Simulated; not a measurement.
# Zr2BiF: a trial structure relaxed, part 2 of 2

The task: take a trial cell of Zr2BiF to zero force and stress.

DFT PBE, scalar-relativistic, plane waves, PAW.

## (4) Spin check on a coarse mesh

Contents of input.yaml:

```yaml
crystal:
  lattice:
    - [3.8518715119, 0.0, 0.0]
    - [-1.9259357559, 3.3358185814, 0.0]
    - [0.0, 0.0, 6.629497414]
  atoms:
    - { symbol: Zr, position: [0.6666666667, 0.3333333333, 0.3123469916], spin: 1.0 }
    - { symbol: Zr, position: [0.3333333333, 0.6666666667, 0.679900808], spin: 1.0 }
    - { symbol: Bi, position: [0.0, 0.0, 0.0043723355] }
    - { symbol: F, position: [0.6666666667, 0.3333333333, 0.6453798649] }
basis:
  ecutwfc: 420
kpoints:
  mp_grid: { grid: [6, 6, 4] }
hamiltonian:
  xc: pbe
scf:
  occupations: { method: gaussian, width: 0.1 }
  lower_state_search: "off"
output:
  forces: true
  stress: true
  eigenvalues: true
  populations: true
magnetization:
  spin_polarized: true
```

The run is started by

```bash
$ dft run input.yaml --threads 1 --pin off --max-ram 2560MiB --backend cpu --events-out ev --progress --plain --runs-dir out
```

Standard output, shortened:

```text
[...]
SCF converged after 17 iterations
Magnetization: 0.0000 μB (23.0000 up, 23.0000 down)
Absolute magnetization: 0.0000 μB (∫|ρ↑−ρ↓|, with the PAW one-centre terms)
Spin contamination: 0.0000 ħ² per cell (⟨S²⟩ above its minimum at these occupations)
Per-site moments (μB) at R_I (Å): [(-8.699874758947005e-7, 0.9107342360817277), (2.7378180650625712e-6, 0.9221947780031011), (-5.264105480280725e-7, 1.2453297197548472), (6.023516080090887e-8, 0.9107342360817277)]
Free energy (F): -21573.799852 eV
[...]
E sigma→0 (E₀):  -21573.796237 eV
Entropy (-TS):   -0.007229 eV (-1.807 meV/atom)
Fermi energy:    13.144578 eV
[...]
--- Forces (eV/Å), atoms counted from 1 ---
  atom   1  Zr     0.00000000    -0.00000000     0.00019120
  atom   2  Zr     0.00000000    -0.00000000     0.00135446
  atom   3  Bi     0.00000000    -0.00000000     0.00169185
  atom   4  F      0.00000000    -0.00000000    -0.00318093
[...]
--- Stress (GPa, compression-positive) ---
        0.012988       0.000000       0.000000
        0.000000       0.012988       0.000000
        0.000000       0.000000       0.033421
  P = ⅓ Tr σ = 0.0198 GPa (0.198 kbar)
--- Band table (eV; the first three rows and the last of 48) ---
[...]
--- Löwdin populations: 4 sites ---
  site symbol       q [e]    m [muB]
     0     Zr     11.6464    -0.0000
     1     Zr     11.4774     0.0000
     2     Bi     15.3343    -0.0000
     3      F      7.3437    -0.0000
  spilling = 0.004308 (of n_electrons = 46.000000)
```

Wall time 11 s (1 thread of INTEL XEON PLATINUM 8581C at 2.30GHz (Emerald Rapids), shared host); peak memory 0.45 GiB.

Per atom:

```csv
atom,Löwdin electrons
Zr1,11.65
Zr2,11.48
Bi3,15.33
F4,7.34
```

The Löwdin counts miss 0.20 of the 46 electrons, which the atomic orbitals do not span, so they are no charges.

The same cell is solved with trial moments on Zr. The largest site moment that stays is 0.00 μB and the cell's total 0.00 μB. The workflow keeps spin only above 0.25 μB on a site, so the next run goes without spin.

## (5) Final relaxation

The end of the coarse run is made exact in the group found at a tolerance of 0.06 Å and reduced to its primitive cell.

Contents of input.yaml:

```yaml
crystal:
  lattice:
    - [3.8518715119, 0.0, 0.0]
    - [-1.9259357559, 3.3358185814, 0.0]
    - [0.0, 0.0, 6.629497414]
  atoms:
    - { symbol: Zr, position: [0.6666666667, 0.3333333333, 0.3123469916] }
    - { symbol: Zr, position: [0.3333333333, 0.6666666667, 0.679900808] }
    - { symbol: Bi, position: [0.0, 0.0, 0.0043723355] }
    - { symbol: F, position: [0.6666666667, 0.3333333333, 0.6453798649] }
basis:
  ecutwfc: 420
kpoints:
  mp_grid: { grid: [12, 12, 8] }
hamiltonian:
  xc: pbe
scf:
  occupations: { method: gaussian, width: 0.1 }
output:
  forces: true
  stress: true
  eigenvalues: true
  write_density: true
  write_potential: true
  elf: true
  volumetric_format: npy
relax:
  adjacent_minimum: "off"
  f_tol: 0.01
  max_steps: 80
  cell: { stress_tol: 0.05 }
```

The run is started by

```bash
$ dft run input.yaml --threads 1 --pin off --max-ram 2560MiB --backend cpu --events-out ev --progress --plain --runs-dir out
```

Standard output, shortened:

```text
Warning: RAYON_NUM_THREADS=1 ignored (pool sized by the plan → 1); use --threads N
[...]
[... 5 set-up lines as earlier in the session ...]
[...]
Crystal: 4 atoms, lattice volume = 85.183 Å³
Basis set: ecut = 420 eV, 1655 PW (Γ), exchange–correlation on 54×54×90 points (8 copies of the dense FFT grid, shifted against one another)
Bands: 28, of which v1, the nominal top of the filled ones, is band 23 counted from 1 (22 counted from 0)
[... 1 set-up line as earlier in the session ...]
Space group: P3m1 (ITA 156), of the structure as read, at distance tolerance 4.4e-5 Å
k-points: 131 of 1152 (time reversal used)
[...]
       -0.001718      -0.000000      -0.000000
       -0.000000      -0.001718      -0.000000
       -0.000000      -0.000000       0.002018
  P = ⅓ Tr σ = -0.0005 GPa (-0.005 kbar)
--- Band table (eV; the first three rows and the last of 131) ---
[...]
--- Relaxed structure (3 steps of the walk, 2 accepted, 1 SCFs on fresh bases) ---
  F+E_penalty+E_count = -21573.80029271 eV   max|allowed force component| = 2.702e-3 eV/Å   (the final SCF, on the basis selected at the relaxed cell)
  cell:  # Å, volume = 85.1940 Å³
    - [3.851546557317398, -2.8865199432420618e-11, -4.64218887324529e-20]
    - [-1.925773278633701, 3.3355371625097963, 4.561631724239248e-20]
    - [-7.989721109689288e-20, 4.452770974178234e-20, 6.631446043877521]
  atoms:
    - { symbol: Zr, position: [0.6666666666666667, 0.3333333333333334, 0.31215134146437273] }
    - { symbol: Zr, position: [0.3333333333333333, 0.6666666666666669, 0.6801971012519138] }
    - { symbol: Bi, position: [-3.238838962014267e-17, -1.8496832341305322e-17, 0.004480426471690968] }
    - { symbol: F, position: [0.6666666666666667, 0.3333333333333334, 0.6451711308120228] }
```

Run time: 60 s. Hardware: 1 thread of INTEL XEON PLATINUM 8581C at 2.30GHz (Emerald Rapids), shared host; peak memory 0.6 GiB.

The steps of the relaxation:

| step | energy from step 1 (eV/cell) | largest force component (eV/Å) | pressure (GPa) | volume (Å³) |
| --- | --- | --- | --- | --- |
| 1 | 0.0000 | 0.0201 | 0.01 | 85.18 |
| 2 | 0.0000 | 0.0322 | 0.00 | 85.19 |
| 3 | 0.0000 | 0.0027 | 0.00 | 85.19 |
| 4 | 0.0000 | 0.0027 | 0.00 | 85.19 |

Step 1 is the start. Step 4 repeats the geometry before it on a plane-wave basis chosen anew for that cell, so its energy need not be comparable with the rows above. Step 2 was tried and not accepted.

|  | before | after | change |
| --- | --- | --- | --- |
| a (Å) | 3.852 | 3.852 | 0.0 % |
| b (Å) | 3.852 | 3.852 | 0.0 % |
| c (Å) | 6.629 | 6.631 | 0.0 % |
| volume (Å³/atom) | 21.30 | 21.30 | 0.0 % |
| shortest distance (Å) | 2.208 | 2.208 | 0.0 % |
| space group (0.01 Å) | P3m1 | P3m1 | same |

Forces and stress were held to the start's 6 operations: a distortion of lower symmetry was not tested.

Density in a lattice plane of the grid's cell (edges 3.85 and 6.63 Å, at 0.333 of the third edge), which holds Zr and F.

Ten even steps from ' ' (0.06 e/Å³) to '@' (12.49 e/Å³):
```
                            
                            
                            
                            
                            
                ::++==..    
              ..++@@%%--    
                --**++::    
                  ....      
                            
                            
                ..::::..    
              ..------::..  
              ::--::::::..  
              ..::--::::    
                ......      
                            
                            
                            
                            
```
Columns run along the first of these edges and rows up along the second, over one cell in 14 and 20 even steps from the bottom left corner. Atoms in the plane (fractional): Zr at (0.67, 0.31), F at (0.67, 0.65).

ELF in the same plane.

Ten even steps from '0' (0.03) to '9' (0.80):
```
55555542111234
56666531000124
45555310000002
22332100122100
01110014798630
00110039999971
00110049967982
00110039988972
12221015899731
24554200111101
36875211344311
25774237999962
13552159846983
12331169713894
12331149988972
23443125788731
45555421111113
55555542100135
55455553211245
55545543211245
```
Columns run along the first of these edges and rows up along the second, over one cell in 14 and 20 even steps from the bottom left corner. Atoms in the plane (fractional): Zr at (0.67, 0.31), F at (0.67, 0.65).

Both are smooth fields of the valence electrons: close to the nuclei they are not physical.

The highest ELF values outside the cores: 0.82 in the shell around F, 0.6 Å from F; 0.74 between the atoms, 2.0 Å from Zr; 0.59 beside Bi, off the lines to its neighbours, 1.6 Å from Bi.

## (6) Variant: xc_grid 1, mp_grid.shift [0.5, 0.5, 0.5]

Contents of input.yaml:

```yaml
crystal:
  lattice:
    - [3.8515465573, 0.0, 0.0]
    - [-1.9257732786, 3.3355371625, 0.0]
    - [0.0, 0.0, 6.6314460439]
  atoms:
    - { symbol: Zr, position: [0.6666666667, 0.3333333333, 0.3121513415] }
    - { symbol: Zr, position: [0.3333333333, 0.6666666667, 0.6801971013] }
    - { symbol: Bi, position: [0.0, 0.0, 0.0044804265] }
    - { symbol: F, position: [0.6666666667, 0.3333333333, 0.6451711308] }
basis:
  ecutwfc: 420
  xc_grid: 1
kpoints:
  mp_grid: { grid: [12, 12, 8], shift: [0.5, 0.5, 0.5] }
hamiltonian:
  xc: pbe
scf:
  occupations: { method: gaussian, width: 0.1 }
output:
  forces: true
  eigenvalues: true
  stress: true
```

The run is started by

```bash
$ dft run input.yaml --threads 1 --pin off --max-ram 2560MiB --backend cpu --events-out ev --progress --plain --runs-dir out
```

Standard output, shortened:

```text
Warning: crystal.symmetry: narrowed to the stabiliser of the k-point mesh — unitary ops 6 → 2; excluded 4 operations that carry a point of the 12×12×8 mesh (shift [0.5, 0.5, 0.5]) off the mesh (the run samples exactly the mesh kpoints.mp_grid names, as under crystal.symmetry.detect: [...]
Warning: RAYON_NUM_THREADS=1 ignored (pool sized by the plan → 1); use --threads N
[...]
[... 5 set-up lines as earlier in the session ...]
[...]
Crystal: 4 atoms, lattice volume = 85.194 Å³
Basis set: ecut = 420 eV, 1655 PW (Γ)
Bands: 28, of which v1, the nominal top of the filled ones, is band 23 counted from 1 (22 counted from 0)
Symmetry: 2 space group operations
k-points: 312 of 1152 (time reversal used)
[...]
SCF iter   1: F=—  HF=-21573.804017 eV  |F-HF|=—  |Δ(HF+E_count)|=         —  Δρ=5.08e-3  dr2=2.74e-2  ethr=1.77e-3  ⟨swp⟩=5.2  Hψ=35326  notcnv=0
[...]
SCF iter   7: F=-21573.800795 eV  HF=-21573.800795 eV  |F-HF|=1.68e-8  |Δ(HF+E_count)|=   2.84e-9  Δρ=6.88e-6  dr2=6.11e-8  ethr=2.17e-10  ⟨swp⟩=7.6  Hψ=40184  notcnv=0
[...]
SCF converged after 7 iterations
Free energy (F): -21573.800795 eV
[...]
E sigma→0 (E₀):  -21573.797975 eV
Entropy (-TS):   -0.005641 eV (-1.410 meV/atom)
Fermi energy:    13.220445 eV
[...]
--- Forces (eV/Å), atoms counted from 1 ---
  atom   1  Zr     0.00015354    -0.00008865     0.00366187
  atom   2  Zr    -0.00053121     0.00030669    -0.00213108
  atom   3  Bi     0.00012741    -0.00007356     0.00090732
  atom   4  F      0.00026816    -0.00015482     0.00263004
[...]
--- Stress (GPa, compression-positive) ---
       -0.006174       0.002103       0.001185
        0.002103      -0.003745      -0.000684
        0.001185      -0.000684       0.000100
  P = ⅓ Tr σ = -0.0033 GPa (-0.033 kbar)
--- Band table (eV; the first three rows and the last of 312) ---
[...]
```

It took 28 s on 1 thread of INTEL XEON PLATINUM 8581C at 2.30GHz (Emerald Rapids), shared host; peak memory 0.84 GiB.

| run | ending | energy change | pressure (GPa) | gap (eV) | force (eV/Å) | cycles | time |
| --- | --- | --- | --- | --- | --- | --- | --- |
| step 5 | converged | 0 | 0.0 | 0.00 | 0.00 | - | 60 s |
| variant | converged | -0.1 meV/atom | 0.0 | 0.00 | 0.00 | 7 | 28 s |

Changing the numerical grids and k-point mesh hardly moves the energy: -0.1 meV/atom.

## (7) Results

The summary covers parts 1 to 2. Changes of volume or cell count from the first structure of part 1.

```
                                                              quantity                                                                       value
                                symmetry at the end (tolerance 0.05 Å)                                                  space group P3m1 (No. 156)
                                                     conventional cell  a = 3.852 Å, b = 3.852 Å, c = 6.631 Å, α = 90.00°, β = 90.00°, γ = 120.00°
                                                                volume                                                               21.30 Å³/atom
energy over the elements (uncorrected; H, N, O, F and Cl as molecules)                                                               -1.00 eV/atom
                                                       gap on the mesh                                                                none (metal)
```

The space group P3m1 (No. 156) is kept, and the volume per atom grows by 5.2 % from the first guess. It lies below the elements, which doesn't yet make it stable: competing phases were not computed in this session. No finished test with a distortion of lower symmetry is shown, so the end may be a saddle point. Spin-orbit coupling is left out for Bi. Other magnetic orders were not searched.
